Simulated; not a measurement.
# SrPb: how well frozen cores do, part 2 of 2

Does the method matter for SrPb? The same cell, functional and mesh are run with full-potential LAPW, PAW with frozen cores and all-electron PAW on datasets made for the crystal.

DFT PBE; a database cell (COD). «Crystal datasets» are all-electron PAW datasets made for this crystal.

## (3) PAW with frozen cores

Contents of input.yaml:

```yaml
crystal:
  lattice:
    - [2.509, -6.115, 0.0]
    - [2.509, 6.115, 0.0]
    - [0.0, 0.0, 4.648]
  atoms:
    - { symbol: Sr, position: [0.868, 0.132, 0.75] }
    - { symbol: Sr, position: [0.132, 0.868, 0.25] }
    - { symbol: Pb, position: [0.578, 0.422, 0.75] }
    - { symbol: Pb, position: [0.422, 0.578, 0.25] }
kpoints:
  mp_grid: { grid: [9, 9, 9] }
  band_path:
    path:
      - [0.0, 0.0, 0.0]
      - [-0.5, 0.5, 0.0]
      - [-0.2920870425, 0.7079129575, 0.0]
      - [0.2920870425, 0.2920870425, 0.0]
      - [0.0, 0.0, 0.0]
      - [0.0, 0.0, 0.5]
      - [0.2920870425, 0.2920870425, 0.5]
      - [-0.2920870425, 0.7079129575, 0.5]
      - [-0.5, 0.5, 0.5]
    npoints: 8
scf:
  occupations: { method: fermi_dirac, width: 0.05 }
hamiltonian:
  xc: pbe
  pseudopotentials: { kind: paw }
output:
  forces: true
  stress: true
  eigenvalues: true
  efg: { contact_densities: true }
  populations: true
  bader: true
  dos: { projected: true, de: 0.2, e_range: [-14, 8] }
```

Log:

```text
Sr, Pb: output.efg is read without spin–orbit coupling, which moves field gradients at and beside such atoms by some per cent and up to a factor of two; PAW files take it under magnetization.noncollinear and magnetization.spin_orbit
Engine: dft
Pseudopotentials: kind: paw
Pseudopotential: Sr, paw, valence charge 10, recommended cutoff 420 eV (normal)
Pseudopotential: Pb, paw, valence charge 14, recommended cutoff 420 eV (normal)
Functional definition: PBE
  parameter kappa = 0.804
  parameter beta = 0.06672455060314922
  exchange = pbe_x(kappa = kappa, mu = beta*pi^2/3)
  correlation = pbe_c(beta = beta)
Crystal: 4 atoms, lattice volume = 142.624 Å³
Basis set: ecut = 420 eV, 2787 PW (Γ), exchange–correlation on 90×90×64 points (8 copies of the dense FFT grid, shifted against one another)
Bands: 29, of which v1, the nominal top of the filled ones, is band 24 counted from 1 (23 counted from 0)
Symmetry: 8 space group operations
Space group: Cmcm (ITA 63), of the structure as read, at distance tolerance 5.2e-5 Å
k-points: 125 of 729
Non-local potential: Sr, projectors of the file, l = 0: 3, l = 1: 2, l = 2: 2
Non-local potential: Pb, projectors of the file, l = 0: 2, l = 1: 2, l = 2: 2, l = 3: 2
PAW form: soft (Blöchl's): semilocal exchange-correlation on the pseudo side does not see the compensation charge
PAW one-centre angular grid: Sr, 110 points (default); XC on 64 Gauss nodes
PAW one-centre angular grid: Pb, 590 points (default); XC on 64 Gauss nodes
Initial density: superposition of atomic densities (neutral atoms: chi_scale 0, normalization atom), corrected by the library's trained network
Initial wavefunctions: pseudopotential atomic-orbital guess
Functional: x = pbe(κ = 0.804, μ = 0.2195149727645171), c = pbe(β = 0.06672455060314922)
SCF iter   1: F=—  HF=-30903.371459 eV  |F-HF|=—  |Δ(HF+E_count)|=         —  Δρ=1.75e-3  dr2=1.26e-2  ethr=1.77e-3  ⟨swp⟩=10.5  Hψ=22534  notcnv=0
preconditioner: auto → Kerker (q_TF=auto, 2.275 Å⁻¹)  [metal: Δε(μ)=0.044 eV  Ē_g=15.352 eV  σ=0.050 eV  W_gap=0.22  n_scr=26 (ndim 8)  ℏωp=20.6 eV  f_vac=0.000  D(μ)=1.61/eV (n_scr^D=8)]
SCF iter   2: F=—  HF=-30903.370339 eV  |F-HF|=—  |Δ(HF+E_count)|=   1.12e-3  Δρ=1.21e-3  dr2=6.35e-3  ethr=2.62e-5  ⟨swp⟩=2.0  Hψ=6798  notcnv=0
SCF iter   3: F=—  HF=-30903.368914 eV  |F-HF|=—  |Δ(HF+E_count)|=   1.43e-3  Δρ=2.07e-4  dr2=9.17e-5  ethr=1.32e-5  ⟨swp⟩=2.0  Hψ=4455  notcnv=0
SCF iter   4: F=—  HF=-30903.368912 eV  |F-HF|=—  |Δ(HF+E_count)|=   2.48e-6  Δρ=9.22e-5  dr2=1.84e-5  ethr=1.91e-7  ⟨swp⟩=2.0  Hψ=5698  notcnv=0
SCF iter   5: F=—  HF=-30903.368916 eV  |F-HF|=—  |Δ(HF+E_count)|=   4.07e-6  Δρ=3.19e-5  dr2=2.89e-6  ethr=3.82e-8  ⟨swp⟩=3.0  Hψ=6821  notcnv=0
SCF iter   6: F=—  HF=-30903.368916 eV  |F-HF|=—  |Δ(HF+E_count)|=   7.56e-8  Δρ=8.76e-6  dr2=1.72e-7  ethr=6.02e-9  ⟨swp⟩=2.6  Hψ=5793  notcnv=0
SCF iter   7: F=-30903.368916 eV  HF=-30903.368916 eV  |F-HF|=3.39e-9  |Δ(HF+E_count)|=   4.65e-8  Δρ=2.20e-6  dr2=8.47e-9  ethr=2.08e-10  ⟨swp⟩=8.1  Hψ=17918  notcnv=0
SCF 1 converged in 7 iterations: F = -30903.368916 eV  dr2 = 8.47e-9
NSCF: frozen V_eff on 65 k-points
SCF converged after 7 iterations
Free energy (F): -30903.368916 eV
Harris-Foulkes:  -30903.368916 eV  (|F-HF|=3.39e-9)
Internal energy: -30903.355457 eV  (E = F + TS)
E sigma→0 (E₀):  -30903.362187 eV
Entropy (-TS):   -0.013458 eV (-3.365 meV/atom)
Fermi energy:    8.797006 eV
--- Per-component energies (eV) ---
  E_band       = -322.279369
  E_kinetic    = 1074.293099
  E_local      = -3941.120777  (includes V_loc(G=0)·N_el)
  E_nonlocal   = 1102.460179
  E_hartree    = 1396.597130
  E_xc         = -787.178047
  E_vxc        = -588.460686  (∫ρ·V_xc dr)
  E_paw        = -26207.322970  (= ΣΔE_a)
  E_vpaw       = -762.647410  (= ΣTr[D̂ρ^β])
  E_aug_tail   = 0.000100  (compensation charges beyond the density's cutoff)
  E_ewald      = -3541.084172
  E_smearing   = -0.013458  (= −TS)
  E_closure    = 0.000000  (closes the sum)
  Σ components = -30903.368916   (vs F -30903.368916, Δ=0.00e0)
--- Forces (eV/Å), atoms counted from 1 ---
  atom   1  Sr     0.00000000     0.21885336     0.00000000
  atom   2  Sr     0.00000000    -0.21885336     0.00000000
  atom   3  Pb     0.00000000    -0.81722431     0.00000000
  atom   4  Pb     0.00000000     0.81722431     0.00000000
  max |Σ_I F_I| component: 0.00e0 eV/Å
--- Stress (GPa, compression-positive) ---
        1.698240       0.000000       0.000000
        0.000000       2.229487       0.000000
        0.000000       0.000000       2.393869
  P = ⅓ Tr σ = 2.1072 GPa (21.072 kbar)
--- PAW observables at the nuclei: V_zz in 10²¹ V/m², potentials from the cell's mean, atoms counted from 1 ---
  atom   1  Sr V_zz =    -1.737642   η = 0.1174   by run symmetry: allowed
            electrostatic potential = -5509.569204 V   contact ρ = 401070.517077 e/Å³
  atom   2  Sr V_zz =    -1.737642   η = 0.1174   by run symmetry: allowed
            electrostatic potential = -5509.569204 V   contact ρ = 401070.517077 e/Å³
  atom   3  Pb V_zz =   -40.321994   η = 0.5011   by run symmetry: allowed
            electrostatic potential = -17478.132307 V   contact ρ = 16532122.686604 e/Å³
  atom   4  Pb V_zz =   -40.321994   η = 0.5011   by run symmetry: allowed
            electrostatic potential = -17478.132307 V   contact ρ = 16532122.686604 e/Å³
--- Band table (eV; the first three rows and the last of 125) ---
  k-point 0: bands = ["-27.2817", "-27.2639", "-9.4395", "-9.3388", "-9.3160", "-9.3005", "-9.2400", "-9.2135", "-8.3327", "-8.1659", "-8.0470", "-8.0377", "-7.9493", "-7.8377", "-7.8160", "-7.8060", "-7.7603", "-7.6874", "-1.4667", "1.8021", "6.6783", "7.4214", "7.6541", "8.7574", "9.5969", "9.7102", "10.6585", "10.8868", "11.7179"]
  k-point 1: bands = ["-27.2810", "-27.2643", "-9.4342", "-9.3422", "-9.3202", "-9.3079", "-9.2434", "-9.2231", "-8.3277", "-8.1489", "-8.0535", "-8.0279", "-7.9538", "-7.8295", "-7.8247", "-7.8083", "-7.7590", "-7.6915", "-1.3749", "1.7475", "6.7599", "6.9684", "7.4235", "9.3631", "9.4805", "9.7658", "10.4418", "10.5819", "11.0518"]
  k-point 2: bands = ["-27.2790", "-27.2653", "-9.4195", "-9.3502", "-9.3311", "-9.3259", "-9.2535", "-9.2472", "-8.3097", "-8.1041", "-8.0754", "-8.0037", "-7.9609", "-7.8478", "-7.8137", "-7.8133", "-7.7555", "-7.7032", "-1.1047", "1.5385", "6.2531", "6.9727", "7.4443", "8.8727", "9.1708", "9.8935", "10.0088", "10.5774", "11.6446"]
  k-point 124: bands = ["-27.2719", "-27.2705", "-9.4251", "-9.4154", "-9.3575", "-9.3499", "-9.2490", "-9.2455", "-8.2247", "-8.1683", "-7.9723", "-7.9716", "-7.9693", "-7.9205", "-7.8090", "-7.8000", "-7.7454", "-7.7334", "0.0193", "0.6172", "5.3434", "5.8770", "7.9016", "8.2343", "9.6268", "9.9439", "11.3345", "11.3885", "11.6359"]
--- Löwdin populations: 4 sites ---
  site symbol       q [e]
     0     Sr      8.4702
     1     Sr      8.4702
     2     Pb     15.2151
     3     Pb     15.2151
  spilling = 0.013112 (of n_electrons = 48.000000)
--- Bader charges: 4 sites ---
  site symbol  charge [e]  shift [e]
     0     Sr      1.2371     0.0000
     1     Sr      1.2371     0.0000
     2     Pb     -1.2371     0.0000
     3     Pb     -1.2371     0.0000
  estimated error of the sums over rays = 4.5e-4 e
```

Wall time 42 s (1 thread, shared host).

In short: pressure 2.11 GPa; no gap; largest force 0.817 eV/Å; Vzz Sr1 -1.74 (η = 0.12), Pb3 -40.3 (η = 0.50) (10²¹ V/m²).

| atom | Bader charge (e) | basin volume (Å³) |
| --- | --- | --- |
| Sr1 | +1.24 | 23.80 |
| Pb3 | -1.24 | 47.51 |

## (4) All-electron PAW on datasets made for the crystal

input.yaml, as its differences from that of step 3:

```diff
@@ -28,3 +28,3 @@
   xc: pbe
-  pseudopotentials: { kind: paw }
+  pseudopotentials: { kind: all_electron, datasets: crystal }
 output:
@@ -34,4 +34 @@
   efg: { contact_densities: true }
-  populations: true
-  bader: true
-  dos: { projected: true, de: 0.2, e_range: [-14, 8] }
```

Log, cut to the lines that bear on the results:

```text
[...]
Sr, Pb: output.efg is read without spin–orbit coupling, which moves field gradients at and beside such atoms by some per cent and up to a factor of two; PAW files take it under magnetization.noncollinear and magnetization.spin_orbit
[...]
Pseudopotentials: kind: all_electron
Pseudopotential: Sr, paw, valence charge 10, recommended cutoff 240 eV (normal), Koelling and Harmon's equation, gaussian nucleus
Pseudopotential: Pb, paw, valence charge 14, recommended cutoff 240 eV (normal), Koelling and Harmon's equation, gaussian nucleus
Functional definition: PBE
[...]
Crystal: 4 atoms, lattice volume = 142.624 Å³
Basis set: ecut = 240 eV, 1235 PW (Γ), exchange–correlation on 72×72×48 points (8 copies of the dense FFT grid, shifted against one another)
Bands: 29, of which v1, the nominal top of the filled ones, is band 24 counted from 1 (23 counted from 0)
[...]
--- Stress (GPa, compression-positive) ---
        1.699103       0.000000       0.000000
        0.000000       2.232510       0.000000
        0.000000       0.000000       2.400267
  P = ⅓ Tr σ = 2.1106 GPa (21.106 kbar)
--- PAW observables at the nuclei: V_zz in 10²¹ V/m², potentials from the cell's mean, atoms counted from 1 ---
  atom   1  Sr V_zz =    -1.710186   η = 0.1071   by run symmetry: allowed
            electrostatic potential = -5509.550730 V   contact ρ = 401140.579024 e/Å³
  atom   2  Sr V_zz =    -1.710186   η = 0.1071   by run symmetry: allowed
            electrostatic potential = -5509.550730 V   contact ρ = 401140.579024 e/Å³
  atom   3  Pb V_zz =   -40.149833   η = 0.5004   by run symmetry: allowed
            electrostatic potential = -17478.119889 V   contact ρ = 16520962.236814 e/Å³
  atom   4  Pb V_zz =   -40.149833   η = 0.5004   by run symmetry: allowed
            electrostatic potential = -17478.119889 V   contact ρ = 16520962.236814 e/Å³
--- Band table (eV; the first three rows and the last of 125) ---
[... band rows left out ...]
[...]
```

It took 40 s on 1 thread, shared host.

In short: pressure 2.11 GPa; no gap; largest force 0.818 eV/Å; Vzz Sr1 -1.71 (η = 0.11), Pb3 -40.1 (η = 0.50) (10²¹ V/m²).

| atom | contact density (e/Å³) |
| --- | --- |
| Sr1 | 401140.6 |
| Pb3 | 1.652096e+07 |

## (5) Side by side

| method | pressure (GPa) | largest force (eV/Å) | Vzz Sr1 (10²¹ V/m²) | Vzz Pb3 (10²¹ V/m²) | SCF cycles, all passes |
| --- | --- | --- | --- | --- | --- |
| LAPW | 2.11 | 0.818 | – | – | 8 |
| PAW | 2.11 | 0.817 | -1.74 | -40.32 | 7 |
| crystal datasets | 2.11 | 0.818 | -1.71 | -40.15 | 9 |

## (6) Outcome

This closing draws on all 2 parts.

| quantity | value |
| --- | --- |
| pressure | LAPW 2.11, PAW 2.11, crystal datasets 2.11 GPa |
| gap (LAPW) | none |
| largest force | LAPW 0.818, PAW 0.817, crystal datasets 0.818 eV/Å |
| Bader charges (PAW) | Sr1 +1.24, Pb3 -1.24 e |

**Reading.** The pressure of 2.1 GPa pushes the cell to expand, with the atoms held in place. Bands cross the Fermi level: the crystal is a metal at this level. Pb 6p carries the largest share, 78 %, of the projected states within 0.3 eV of the Fermi level. The projection holds only the free atom's occupied shells (Sr 5s, Pb 6s, Pb 6p in this range). The rest lies in shells not listed and outside the spheres or projectors. The field gradient at Pb3, the largest by crystal datasets, is -40.32 by PAW and -40.15 by crystal datasets (10²¹ V/m²), within 5 %. No spin–orbit coupling: at heavy atoms the gradients can be off by tens of per cent for that reason. PAW lies less than 0.01 GPa from LAPW in pressure. The forces differ by at most 1 meV/Å in a component, on a largest force of 0.818 eV/Å. LAPW took about 3 times as long as PAW (2.3 min against 42 s, on a shared host and with the outputs that each input asks for). Spin-orbit coupling is left out, though the cell holds Pb; in elements this heavy it can shift bands and gaps by tenths of an eV.
